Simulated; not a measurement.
**Li2SnF6 from LiF and SnF4: reaction energy**

The task is a reaction energy, for Li2SnF6 from LiF and SnF4.

All numbers are computed with the Python package of the program. Level of theory: DFT PBEsol, plane waves, PAW.

## 1. Starting point

Li2SnF6 P-31m: It takes space group P-31m (No. 162, trigonal). Conventional cell: a = 4.910 Å, b = 4.910 Å, c = 4.538 Å, α = 90.00°, β = 90.00°, γ = 120.00°. Around Li (site symmetry 32) lie 6 F at 1.99 Å. Sn (site symmetry -3m) is surrounded by 6 F at 1.99 Å. F (site symmetry m) is surrounded by 2 Li at 1.99 Å and 1 Sn at 1.99 Å.

LiF Fm-3m: The structure is cubic, space group Fm-3m (No. 225). Conventional cell: a = 4.028 Å, b = 4.028 Å, c = 4.028 Å, α = 90.00°, β = 90.00°, γ = 90.00°. Li (site symmetry m-3m) has 6 F at 2.01 Å as nearest neighbours. F (site symmetry m-3m) is surrounded by 6 Li at 2.01 Å.

SnF4 I4/mmm: It takes space group I4/mmm (No. 139, tetragonal). The conventional cell has a = 4.050 Å, b = 4.050 Å, c = 7.930 Å, α = 90.00°, β = 90.00°, γ = 90.00°. Sn (site symmetry 4/mmm) has 6 F at 1.88 to 2.02 Å as nearest neighbours. F (site symmetry 4mm) is surrounded by 1 Sn at 1.88 Å. F (site symmetry mmm) has 2 Sn at 2.02 Å as nearest neighbours.

No structure file is read: the coordinates are typed or built in the script.

## 2. Script

The input, reaction_li2snf6.py:

```python
'''Reaction energy of Li2SnF6 from LiF and SnF4, after relaxing cells and atoms.'''

from collections import Counter
import warnings

import dft
import numpy as np

PHASES = {
    'Li2SnF6 P-31m': (
        [(4.90951393, 0.0, 0.0), (-2.45475697, 4.25176379, 0.0), (0.0, 0.0, 4.53803908)],
        [
            ('Li', (2 / 3, 1 / 3, 0.5)),
            ('Li', (1 / 3, 2 / 3, 0.5)),
            ('Sn', (0.0, 0.0, 0.0)),
            ('F', (0.32909106, 0.32909106, 0.25502719)),
            ('F', (0.67090894, 0.67090894, 0.74497281)),
            ('F', (0.67090894, 0.0, 0.25502719)),
            ('F', (0.32909106, 0.0, 0.74497281)),
            ('F', (0.0, 0.67090894, 0.25502719)),
            ('F', (0.0, 0.32909106, 0.74497281)),
        ],
    ),
    'LiF Fm-3m': (
        [(0.0, 2.014, 2.014), (2.014, 0.0, 2.014), (2.014, 2.014, 0.0)],
        [
            ('Li', (0.0, 0.0, 0.0)),
            ('F', (0.5, 0.5, 0.5)),
        ],
    ),
    'SnF4 I4/mmm': (
        [(-2.025, 2.025, 3.965), (2.025, -2.025, 3.965), (2.025, 2.025, -3.965)],
        [
            ('Sn', (0.0, 0.0, 0.0)),
            ('F', (0.237, 0.237, 0.0)),
            ('F', (0.763, 0.763, 0.0)),
            ('F', (0.5, 0.0, 0.5)),
            ('F', (0.0, 0.5, 0.5)),
        ],
    ),
}


def build(vectors, sites):
    crystal = dft.Crystal(lattice=dft.Lattice.of(vectors))
    for symbol, position in sites:
        crystal = crystal.atom(symbol, position)
    return crystal


def compute(name, crystal):
    calc = (
        crystal.calculation()
        .functional('pbesol')
        .basis(510)
        .kpoints(spacing=0.3)
        .occupations('fixed')
        .stress()
    )
    calc = calc.relax(force_tolerance=0.01, max_steps=40, cell=True)
    return calc.run()


def counts(outcome):
    return Counter(site.symbol for site in outcome.lattice.sites)


def volume_per_atom(outcome):
    return abs(np.linalg.det(outcome.lattice.cell_ang)) / len(outcome.lattice.sites)


def main() -> None:
    warnings.simplefilter('ignore', dft.DeckWarning)

    phases = {name: build(*cell) for name, cell in PHASES.items()}

    done = {}
    for name, crystal in phases.items():
        done[name] = compute(name, crystal)
        print(f'{name}: {done[name].report["free_energy_ev"]:.4f} eV, {len(done[name].lattice.sites)} atoms')

    # balance the reaction cell by cell
    elements = sorted(counts(done['Li2SnF6 P-31m']))
    matrix = np.array([[counts(done[name])[e] for name in ('LiF Fm-3m', 'SnF4 I4/mmm')] for e in elements], float)
    x = np.linalg.lstsq(matrix, [counts(done['Li2SnF6 P-31m'])[e] for e in elements], rcond=None)[0]
    energy = done['Li2SnF6 P-31m'].report['free_energy_ev'] - sum(k * done[name].report['free_energy_ev'] for k, name in zip(x, ('LiF Fm-3m', 'SnF4 I4/mmm')))
    n = len(done['Li2SnF6 P-31m'].lattice.sites)
    before = sum(k * len(done[name].lattice.sites) * volume_per_atom(done[name]) for k, name in zip(x, ('LiF Fm-3m', 'SnF4 I4/mmm'))) / n
    print(f'{x[0]:.3f} cells of LiF Fm-3m + {x[1]:.3f} cells of SnF4 I4/mmm -> 1 cell of Li2SnF6 P-31m')
    print(f'reaction energy {1000 * energy / n:+.1f} meV/atom ({96.4853 * energy / n:+.2f} kJ per mole of atoms)')
    print(f'volume per atom {before:.3f} -> {volume_per_atom(done["Li2SnF6 P-31m"]):.3f} A^3')


if __name__ == '__main__':
    main()
```

## 3. The input behind the calls

The package turns the script's settings into the engine's input (first run):

```yaml
crystal:
  lattice:
    - [4.90951393, 0.0, 0.0]
    - [-2.45475697, 4.25176379, 0.0]
    - [0.0, 0.0, 4.53803908]
  atoms:
    - { symbol: Li, position: [0.6666666666666666, 0.3333333333333333, 0.5] }
    - { symbol: Li, position: [0.3333333333333333, 0.6666666666666666, 0.5] }
    - { symbol: Sn, position: [0.0, 0.0, 0.0] }
    - { symbol: F, position: [0.32909106, 0.32909106, 0.25502719] }
    - { symbol: F, position: [0.67090894, 0.67090894, 0.74497281] }
    - { symbol: F, position: [0.67090894, 0.0, 0.25502719] }
    - { symbol: F, position: [0.32909106, 0.0, 0.74497281] }
    - { symbol: F, position: [0.0, 0.67090894, 0.25502719] }
    - { symbol: F, position: [0.0, 0.32909106, 0.74497281] }
basis:
  ecutwfc: 510.0
kpoints:
  mp_grid:
    kspacing: 0.3
hamiltonian:
  xc: pbesol
scf:
  occupations:
    method: fixed
relax:
  f_tol: 0.01
  max_steps: 40
  cell: {}
output:
  stress: true
```

## 4. Running it

The run is started by

```bash
python reaction_li2snf6.py
```

What it wrote:

```text
Li2SnF6 P-31m: -11166.4525 eV, 9 atoms
LiF Fm-3m: -1006.5618 eV, 2 atoms
SnF4 I4/mmm: -9152.2551 eV, 5 atoms
2.000 cells of LiF Fm-3m + 1.000 cells of SnF4 I4/mmm -> 1 cell of Li2SnF6 P-31m
reaction energy -119.3 meV/atom (-11.51 kJ per mole of atoms)
volume per atom 11.232 -> 10.820 A^3
```

Run time: 67 s. Hardware: 1 thread of Arm Neoverse V1, shared host; peak memory 0.54 GiB.

## 5. What changed from run to run

The engine's inputs for the other runs:

Run 2, against run 1:

```diff
@@ -3,3 +3,3 @@
-    - [4.90951393, 0.0, 0.0]
-    - [-2.45475697, 4.25176379, 0.0]
-    - [0.0, 0.0, 4.53803908]
+    - [0.0, 2.014, 2.014]
+    - [2.014, 0.0, 2.014]
+    - [2.014, 2.014, 0.0]
@@ -7,9 +7,2 @@
-    - { symbol: Li, position: [0.6666666666666666, 0.3333333333333333, 0.5] }
-    - { symbol: Li, position: [0.3333333333333333, 0.6666666666666666, 0.5] }
-    - { symbol: Sn, position: [0.0, 0.0, 0.0] }
-    - { symbol: F, position: [0.32909106, 0.32909106, 0.25502719] }
-    - { symbol: F, position: [0.67090894, 0.67090894, 0.74497281] }
-    - { symbol: F, position: [0.67090894, 0.0, 0.25502719] }
-    - { symbol: F, position: [0.32909106, 0.0, 0.74497281] }
-    - { symbol: F, position: [0.0, 0.67090894, 0.25502719] }
-    - { symbol: F, position: [0.0, 0.32909106, 0.74497281] }
+    - { symbol: Li, position: [0.0, 0.0, 0.0] }
+    - { symbol: F, position: [0.5, 0.5, 0.5] }
```

Run 3, against run 1:

```diff
@@ -3,3 +3,3 @@
-    - [4.90951393, 0.0, 0.0]
-    - [-2.45475697, 4.25176379, 0.0]
-    - [0.0, 0.0, 4.53803908]
+    - [-2.025, 2.025, 3.965]
+    - [2.025, -2.025, 3.965]
+    - [2.025, 2.025, -3.965]
@@ -7,2 +6,0 @@
-    - { symbol: Li, position: [0.6666666666666666, 0.3333333333333333, 0.5] }
-    - { symbol: Li, position: [0.3333333333333333, 0.6666666666666666, 0.5] }
@@ -10,6 +8,4 @@
-    - { symbol: F, position: [0.32909106, 0.32909106, 0.25502719] }
-    - { symbol: F, position: [0.67090894, 0.67090894, 0.74497281] }
-    - { symbol: F, position: [0.67090894, 0.0, 0.25502719] }
-    - { symbol: F, position: [0.32909106, 0.0, 0.74497281] }
-    - { symbol: F, position: [0.0, 0.67090894, 0.25502719] }
-    - { symbol: F, position: [0.0, 0.32909106, 0.74497281] }
+    - { symbol: F, position: [0.237, 0.237, 0.0] }
+    - { symbol: F, position: [0.763, 0.763, 0.0] }
+    - { symbol: F, position: [0.5, 0.0, 0.5] }
+    - { symbol: F, position: [0.0, 0.5, 0.5] }
```

## 6. What each run gave

One row for each of the 3 runs:

```csv
run,system,space group at the end,energy (eV/atom),final volume (Å³/atom),pressure (GPa),gap on the mesh (eV),SCF cycles in all,CPU time (s)
1,Li2SnF6 (9 atoms),P-31m,-1240.7169,10.82,-0.01,5.25,27,22
2,LiF (2 atoms),Fm-3m,-503.2809,8.04,0.02,9.05,19,2.5
3,SnF4 (5 atoms),I4/mmm,-1830.4510,13.78,-0.01,3.30,38,42
```

Totals carry meaning only in balanced differences at one level of theory.

## 7. The relaxation of run 1, step by step

Step by step:

| step | E - E(step 1) (eV/cell) | largest force component (eV/Å) | pressure (GPa) | volume (Å³) |
| --- | --- | --- | --- | --- |
| 1 | 0.0000 | 0.0663 | 1.40 | 94.73 |
| 2 | -0.0078 | 0.0610 | 0.82 | 95.60 |
| 3 | -0.0146 | 0.0057 | 0.05 | 97.25 |
| 4 | -0.0147 | 0.0023 | 0.00 | 97.38 |
| 5 | -0.0150 | 0.0024 | -0.01 | 97.38 |

Step 1 is the start. Step 5 repeats the geometry before it on a plane-wave basis chosen anew for that cell, so its energy need not be comparable with the rows above.

|  | before | after | change |
| --- | --- | --- | --- |
| a (Å) | 4.910 | 4.963 | +1.1 % |
| b (Å) | 4.910 | 4.963 | +1.1 % |
| c (Å) | 4.538 | 4.565 | +0.6 % |
| volume (Å³/atom) | 10.53 | 10.82 | +2.8 % |
| shortest distance (Å) | 1.987 | 1.989 | +0.1 % |
| space group (0.01 Å) | P-31m | P-31m | same |

Forces and stress were held to the start's 12 operations: a distortion of lower symmetry was not tested.

## 8. The relaxation of run 3, step by step

The steps of the relaxation:

| step | E - E(step 1) (eV/cell) | largest force component (eV/Å) | pressure (GPa) | volume (Å³) |
| --- | --- | --- | --- | --- |
| 1 | 0.0000 | 0.3055 | 4.03 | 65.04 |
| 2 | -0.0270 | 0.0170 | 0.91 | 67.28 |
| 3 | -0.0296 | 0.0090 | 0.07 | 68.41 |
| 4 | -0.0298 | 0.0021 | -0.01 | 68.80 |
| 5 | -0.0298 | 0.0001 | -0.01 | 68.92 |
| 6 | -0.0306 | 0.0012 | -0.01 | 68.92 |

Step 1 is the start. Step 6 repeats the geometry before it on a plane-wave basis chosen anew for that cell, so its energy need not be comparable with the rows above.

Lengths and angles in the start's conventional setting:

|  | before | after | change |
| --- | --- | --- | --- |
| a (Å) | 4.050 | 4.106 | +1.4 % |
| b (Å) | 4.050 | 4.106 | +1.4 % |
| c (Å) | 7.930 | 8.177 | +3.1 % |
| volume (Å³/atom) | 13.01 | 13.78 | +6.0 % |
| shortest distance (Å) | 1.879 | 1.888 | +0.5 % |
| space group (0.01 Å) | I4/mmm | I4/mmm | same |

The run keeps the 16 symmetry operations of the start, so it could not have lowered the symmetry.

## 9. Summary of results

| quantity | value |
| --- | --- |
| reaction energy | -119.3 meV/atom |
| runs compared | 3 |
| energy against the phases it is made from | -119 meV/atom |

The reaction energy is -119.3 meV an atom, so the product lies below the reactants. The volume per atom goes from 11.232 to 10.820 Å³ (-3.7 %). In run 1, over 3 moves the cell grew by 2.8 % in volume, and the space group stayed P-31m. In run 3, the volume grew by 6.0 % over 4 moves, and the space group stayed I4/mmm. Caveats:
- The reactants and the product are the structures named, not necessarily the lowest of each compound, so sign and change of volume hang on that choice. A semilocal functional's error on such energies is often 0.05 to 0.1 eV an atom, and 0.1 to 0.3 eV against gases such as O2 or F2. Whether this is the phase that is stable at ambient conditions was not tested.
